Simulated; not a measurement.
# BiBrO: single points about a listed cell

A set of self-consistent runs on BiBrO under random distortions, further strains and shifts, swapped elements, distortions that keep the symmetry, to map its energy surface near the listed cell.

Method: DFT PBE, scalar-relativistic, plane waves, PAW.

## Step 1: Starting point

Symmetry: P4/nmm, No. 129, tetragonal system. The conventional cell has a = 3.920 Å, b = 3.920 Å, c = 8.110 Å, α = 90.00°, β = 90.00°, γ = 90.00°. Bi (site symmetry 4mm) is surrounded by 4 O at 2.32 Å and 4 Br at 3.20 Å. Br (site symmetry 4mm) is surrounded by 4 Bi at 3.20 Å. Around O (site symmetry -4m2) lie 4 Bi at 2.32 Å.

Coordinates:

```xyz
6
Lattice="3.9200 0.0000 0.0000 0.0000 3.9200 0.0000 0.0000 0.0000 8.1100" Properties=species:S:1:pos:R:3 pbc="T T T"
Bi    0.0000    1.9600    1.2408
Bi    1.9600    0.0000    6.8692
Br    0.0000    1.9600    5.2715
Br    1.9600    0.0000    2.8385
O     0.0000    0.0000    0.0000
O     1.9600    1.9600    0.0000
```

The structure comes from the Crystallography Open Database.

## Step 2: Random moves and strain, cell strained

The change: strain xx, yy, zz, yz, xz, xy = -2.0, +1.9, +3.0, -1.7, +2.4, +2.1 %; atoms moved by 0.06 Å root mean square, at most 0.09 Å.

input.yaml reads:

```yaml
crystal:
  lattice:
    - [3.840424, 0.08232, 0.0936488]
    - [0.08232, 3.9957344, -0.0666008]
    - [0.1937479, -0.1377889, 8.3538677]
  atoms:
    - { symbol: Bi, position: [-0.0136607143, 0.4948137755, 0.1445191122] }
    - { symbol: Bi, position: [0.4989387755, -0.0092806122, 0.8518249075] }
    - { symbol: Br, position: [-0.0008596939, 0.4990484694, 0.654784217] }
    - { symbol: Br, position: [0.499994898, 0.0165714286, 0.3527866831] }
    - { symbol: O, position: [0.0097857143, -0.0030127551, 0.0017114673] }
    - { symbol: O, position: [0.5058010204, 0.5018571429, -0.0056263872] }
basis:
  ecutwfc: 420
kpoints:
  mp_grid: { grid: [8, 8, 4] }
hamiltonian:
  xc: pbe
scf:
  occupations: { method: gaussian, width: 0.02 }
output:
  forces: true
  stress: true
  eigenvalues: true
```

The log of the run, cut to the lines that bear on the results:

```text
Warning: RAYON_NUM_THREADS=1 ignored (pool sized by the plan → 1); use --threads N
[...]
Pseudopotentials: kind: paw
Pseudopotential: Bi, paw, valence charge 15, recommended cutoff 420 eV (normal), Bi.paw
Pseudopotential: Br, paw, valence charge 7, recommended cutoff 420 eV (normal), Br.paw
Pseudopotential: O, paw, valence charge 6, recommended cutoff 420 eV (normal), O.paw
Functional definition: PBE
[...]
Crystal: 6 atoms, lattice volume = 128.026 Å³
Basis set: ecut = 420 eV, 2515 PW (Γ), exchange–correlation on 54×54×120 points (8 copies of the dense FFT grid, shifted against one another)
Bands: 34, of which v1, the nominal top of the filled ones, is band 28 counted from 1 (27 counted from 0)
Symmetry: 1 space group operations
Space group: P1 (ITA 1), of the structure as read, at distance tolerance 5.0e-5 Å
k-points: 132 of 256 (time reversal used)
[...]
SCF iter   1: F=—  HF=-31495.860575 eV  |F-HF|=—  |Δ(HF+E_count)|=         —  Δρ=1.36e-3  dr2=1.94e-3  ethr=1.77e-3  ⟨swp⟩=7.5  Hψ=21425  notcnv=0
[...]
SCF iter   6: F=-31495.860476 eV  HF=-31495.860476 eV  |F-HF|=4.00e-9  |Δ(HF+E_count)|=   1.13e-7  Δρ=2.23e-6  dr2=1.67e-8  ethr=1.79e-10  ⟨swp⟩=8.6  Hψ=20082  notcnv=0
[...]
SCF converged after 6 iterations
Free energy (F): -31495.860476 eV
[...]
E sigma→0 (E₀):  -31495.860476 eV
Fermi energy:    8.293210 eV
[...]
--- Forces (eV/Å), atoms counted from 1 ---
  atom   1  Bi    -0.09520818     0.23396545     1.08307704
  atom   2  Bi     0.48315997    -0.09460486    -1.13029019
  atom   3  Br     0.23002177    -0.07177027     0.23521624
  atom   4  Br    -0.05233658     0.01055365    -0.48946679
  atom   5  O     -0.59902764    -0.03639401     0.18128544
  atom   6  O      0.03340248    -0.04175430     0.12021662
[...]
--- Stress (GPa, compression-positive) ---
        5.107356      -2.050745      -2.301787
       -2.050745       2.549310       1.398982
       -2.301786       1.398982       3.239421
  P = ⅓ Tr σ = 3.6320 GPa (36.320 kbar)
--- Band table (eV; the first three rows and the last of 132) ---
[...]
```

It took 93 s on 1 thread of an Arm CPU, shared host; peak memory 0.62 GiB.

Sizes of the forces (eV/Å): Bi1 1.11, Bi2 1.23, Br3 0.34, Br4 0.49, O5 0.63, O6 0.13.

## Step 3: A change within the space group

The change: strain xx, yy, zz, yz, xz, xy = -4.5, -4.5, +4.5, +0.0, +0.0, +0.0 %; atoms moved by 0.06 Å root mean square, at most 0.09 Å.

input.yaml reads:

```yaml
crystal:
  lattice:
    - [3.7446976, 0.0, 0.0]
    - [0.0, 3.7446976, 0.0]
    - [0.0, 0.0, 8.4772208]
  atoms:
    - { symbol: Bi, position: [0.0, 0.5, 0.1469904028] }
    - { symbol: Bi, position: [0.5, 0.0, 0.8530095972] }
    - { symbol: Br, position: [0.0, 0.5, 0.6386823985] }
    - { symbol: Br, position: [0.5, 0.0, 0.3613176015] }
    - { symbol: O, position: [0.0, 0.0, 0.0] }
    - { symbol: O, position: [0.5, 0.5, 0.0] }
basis:
  ecutwfc: 420
kpoints:
  mp_grid: { grid: [8, 8, 4] }
hamiltonian:
  xc: pbe
scf:
  occupations: { method: gaussian, width: 0.02 }
output:
  forces: true
  stress: true
  eigenvalues: true
```

The log of the run, cut to the lines that bear on the results:

```text
Warning: RAYON_NUM_THREADS=1 ignored (pool sized by the plan → 1); use --threads N
[...]
Pseudopotentials: kind: paw
Pseudopotential: Bi, paw, valence charge 15, recommended cutoff 420 eV (normal), Bi.paw
Pseudopotential: Br, paw, valence charge 7, recommended cutoff 420 eV (normal), Br.paw
Pseudopotential: O, paw, valence charge 6, recommended cutoff 420 eV (normal), O.paw
Functional definition: PBE
[...]
Crystal: 6 atoms, lattice volume = 118.874 Å³
Basis set: ecut = 420 eV, 2333 PW (Γ), exchange–correlation on 54×54×120 points (8 copies of the dense FFT grid, shifted against one another)
Bands: 34, of which v1, the nominal top of the filled ones, is band 28 counted from 1 (27 counted from 0)
Symmetry: 16 space group operations
Space group: P4/nmm (ITA 129), of the structure as read, at distance tolerance 4.9e-5 Å
k-points: 45 of 256
[...]
SCF iter   1: F=—  HF=-31495.403998 eV  |F-HF|=—  |Δ(HF+E_count)|=         —  Δρ=1.67e-3  dr2=5.18e-3  ethr=1.77e-3  ⟨swp⟩=7.5  Hψ=7110  notcnv=0
[...]
SCF iter   7: F=-31495.403233 eV  HF=-31495.403233 eV  |F-HF|=1.14e-9  |Δ(HF+E_count)|=   1.30e-8  Δρ=1.02e-6  dr2=1.10e-9  ethr=1.79e-10  ⟨swp⟩=8.3  Hψ=6384  notcnv=0
[...]
SCF converged after 7 iterations
Free energy (F): -31495.403233 eV
[...]
E sigma→0 (E₀):  -31495.403233 eV
Fermi energy:    9.691764 eV
[...]
--- Forces (eV/Å), atoms counted from 1 ---
  atom   1  Bi     0.00000000     0.00000000     2.14769597
  atom   2  Bi     0.00000000     0.00000000    -2.14769597
  atom   3  Br     0.00000000     0.00000000     0.76705439
  atom   4  Br     0.00000000     0.00000000    -0.76705439
  atom   5  O      0.00000000     0.00000000     0.00000000
  atom   6  O      0.00000000     0.00000000    -0.00000000
[...]
--- Stress (GPa, compression-positive) ---
       12.909606       0.000000       0.000000
        0.000000      12.909606       0.000000
        0.000000       0.000000       6.511108
  P = ⅓ Tr σ = 10.7768 GPa (107.768 kbar)
--- Band table (eV; the first three rows and the last of 45) ---
[...]
```

Run time: 21 s. Hardware: 1 thread of an Arm CPU, shared host; peak memory 0.43 GiB.

## Step 4: A random distortion, cell strained

The change: strain xx, yy, zz, yz, xz, xy = -2.2, -1.4, -0.2, -2.0, -1.2, +0.3 %; atoms moved by 0.15 Å root mean square, at most 0.22 Å.

input.yaml reads:

```yaml
crystal:
  lattice:
    - [3.8347008, 0.0103096, -0.0459032]
    - [0.0103096, 3.8650808, -0.0784]
    - [-0.0949681, -0.1622, 8.0915092]
  atoms:
    - { symbol: Bi, position: [-0.010872449, 0.5047908163, 0.1386572133] }
    - { symbol: Bi, position: [0.5315612245, 0.0047933673, 0.8530419236] }
    - { symbol: Br, position: [-0.0547091837, 0.5041785714, 0.6526633785] }
    - { symbol: Br, position: [0.5031607143, 0.0150816327, 0.3584821208] }
    - { symbol: O, position: [0.0218571429, 0.0132933673, -0.0088594328] }
    - { symbol: O, position: [0.509002551, 0.4578596939, 0.0060135635] }
basis:
  ecutwfc: 420
kpoints:
  mp_grid: { grid: [8, 8, 4] }
hamiltonian:
  xc: pbe
scf:
  occupations: { method: gaussian, width: 0.02 }
output:
  forces: true
  stress: true
  eigenvalues: true
```

The log of the run, cut to the lines that bear on the results:

```text
Warning: RAYON_NUM_THREADS=1 ignored (pool sized by the plan → 1); use --threads N
[...]
Pseudopotentials: kind: paw
Pseudopotential: Bi, paw, valence charge 15, recommended cutoff 420 eV (normal), Bi.paw
Pseudopotential: Br, paw, valence charge 7, recommended cutoff 420 eV (normal), Br.paw
Pseudopotential: O, paw, valence charge 6, recommended cutoff 420 eV (normal), O.paw
Functional definition: PBE
[...]
Crystal: 6 atoms, lattice volume = 119.861 Å³
Basis set: ecut = 420 eV, 2361 PW (Γ), exchange–correlation on 54×54×120 points (8 copies of the dense FFT grid, shifted against one another)
Bands: 34, of which v1, the nominal top of the filled ones, is band 28 counted from 1 (27 counted from 0)
Symmetry: 1 space group operations
Space group: P1 (ITA 1), of the structure as read, at distance tolerance 4.9e-5 Å
k-points: 132 of 256 (time reversal used)
[...]
SCF iter   1: F=—  HF=-31495.026104 eV  |F-HF|=—  |Δ(HF+E_count)|=         —  Δρ=1.55e-3  dr2=1.33e-3  ethr=1.77e-3  ⟨swp⟩=7.8  Hψ=21032  notcnv=0
[...]
SCF iter   7: F=-31495.026983 eV  HF=-31495.026983 eV  |F-HF|=3.51e-8  |Δ(HF+E_count)|=   1.86e-8  Δρ=2.81e-6  dr2=3.88e-8  ethr=1.79e-10  ⟨swp⟩=8.1  Hψ=16920  notcnv=0
[...]
SCF converged after 7 iterations
Free energy (F): -31495.026983 eV
[...]
E sigma→0 (E₀):  -31495.026983 eV
Fermi energy:    9.334712 eV
[...]
--- Forces (eV/Å), atoms counted from 1 ---
  atom   1  Bi     1.14627891     0.47765513     3.24942931
  atom   2  Bi    -0.77948234    -0.98669609    -3.01621258
  atom   3  Br     0.55674194    -0.41173691     0.08184515
  atom   4  Br    -0.02224123     0.01280161    -0.58790087
  atom   5  O     -0.23203785    -1.10099458     0.60265550
  atom   6  O     -0.66926130     2.00897096    -0.32982490
[...]
--- Stress (GPa, compression-positive) ---
       15.354723      -0.516798       2.354157
       -0.516798      12.263201       4.902417
        2.354157       4.902417      11.698854
  P = ⅓ Tr σ = 13.1056 GPa (131.056 kbar)
--- Band table (eV; the first three rows and the last of 132) ---
[...]
```

It took 90 s on 1 thread of an Arm CPU, shared host; peak memory 0.6 GiB.

## Step 5: Substitution of an element, cell strained: O → Se, first probe

The change: Se takes all sites of O, and lengths are scaled by 1.097 as a first guess of the size; strain xx, yy, zz, yz, xz, xy = -2.1, -2.1, -0.6, +0.0, +0.0, +0.0 %; atoms moved by 0.25 Å root mean square, at most 0.41 Å.

input.yaml reads:

```yaml
crystal:
  lattice:
    - [4.2093129006, 0.0, 0.0]
    - [0.0, 4.2093129006, 0.0]
    - [0.0, 0.0, 8.8420037437]
  atoms:
    - { symbol: Bi, position: [0.0, 0.5, 0.2038628607] }
    - { symbol: Bi, position: [0.5, 0.0, 0.7961371393] }
    - { symbol: Br, position: [0.0, 0.5, 0.6662395268] }
    - { symbol: Br, position: [0.5, 0.0, 0.3337604732] }
    - { symbol: Se, position: [0.0, 0.0, 0.0] }
    - { symbol: Se, position: [0.5, 0.5, 0.0] }
basis:
  ecutwfc: 420
kpoints:
  mp_grid: { grid: [4, 4, 2] }
hamiltonian:
  xc: pbe
scf:
  occupations: { method: gaussian, width: 0.1 }
output:
  forces: true
  stress: true
  eigenvalues: true
```

The log of the run, cut to the lines that bear on the results:

```text
Warning: RAYON_NUM_THREADS=1 ignored (pool sized by the plan → 1); use --threads N
[...]
Pseudopotentials: kind: paw
Pseudopotential: Bi, paw, valence charge 15, recommended cutoff 420 eV (normal), Bi.paw
Pseudopotential: Br, paw, valence charge 7, recommended cutoff 420 eV (normal), Br.paw
Pseudopotential: Se, paw, valence charge 16, recommended cutoff 420 eV (normal), Se.paw
Functional definition: PBE
[...]
Crystal: 6 atoms, lattice volume = 156.665 Å³
Basis set: ecut = 420 eV, 3049 PW (Γ), exchange–correlation on 60×60×120 points (8 copies of the dense FFT grid, shifted against one another)
Bands: 46, of which v1, the nominal top of the filled ones, is band 38 counted from 1 (37 counted from 0)
Symmetry: 16 space group operations
Space group: P4/nmm (ITA 129), of the structure as read, at distance tolerance 5.4e-5 Å
k-points: 12 of 32
[...]
SCF iter   8: F=-41298.115687 eV  HF=-41298.115687 eV  |F-HF|=4.03e-9  |Δ(HF+E_count)|=   1.01e-8  Δρ=2.25e-6  dr2=1.20e-8  ethr=1.32e-10  ⟨swp⟩=10.6  Hψ=2384  notcnv=0
[...]
SCF converged after 8 iterations
Free energy (F): -41298.115687 eV
[...]
E sigma→0 (E₀):  -41298.103013 eV
Entropy (-TS):   -0.025348 eV (-4.225 meV/atom)
Fermi energy:    10.202154 eV
[...]
--- Forces (eV/Å), atoms counted from 1 ---
  atom   1  Bi     0.00000000     0.00000000     0.54744966
  atom   2  Bi     0.00000000     0.00000000    -0.54744966
  atom   3  Br     0.00000000     0.00000000    -0.66495160
  atom   4  Br     0.00000000     0.00000000     0.66495160
  atom   5  Se     0.00000000     0.00000000     0.00000000
  atom   6  Se     0.00000000     0.00000000     0.00000000
[...]
--- Stress (GPa, compression-positive) ---
       16.771051       0.000000       0.000000
        0.000000      16.771051       0.000000
        0.000000       0.000000       5.633749
  P = ⅓ Tr σ = 13.0586 GPa (130.586 kbar)
--- Band table (eV; the first three rows and the last of 12) ---
[...]
```

Run time: 11 s. Hardware: 1 thread of an Arm CPU, shared host; peak memory 0.42 GiB.

(Part 1 of 2 ends here.)
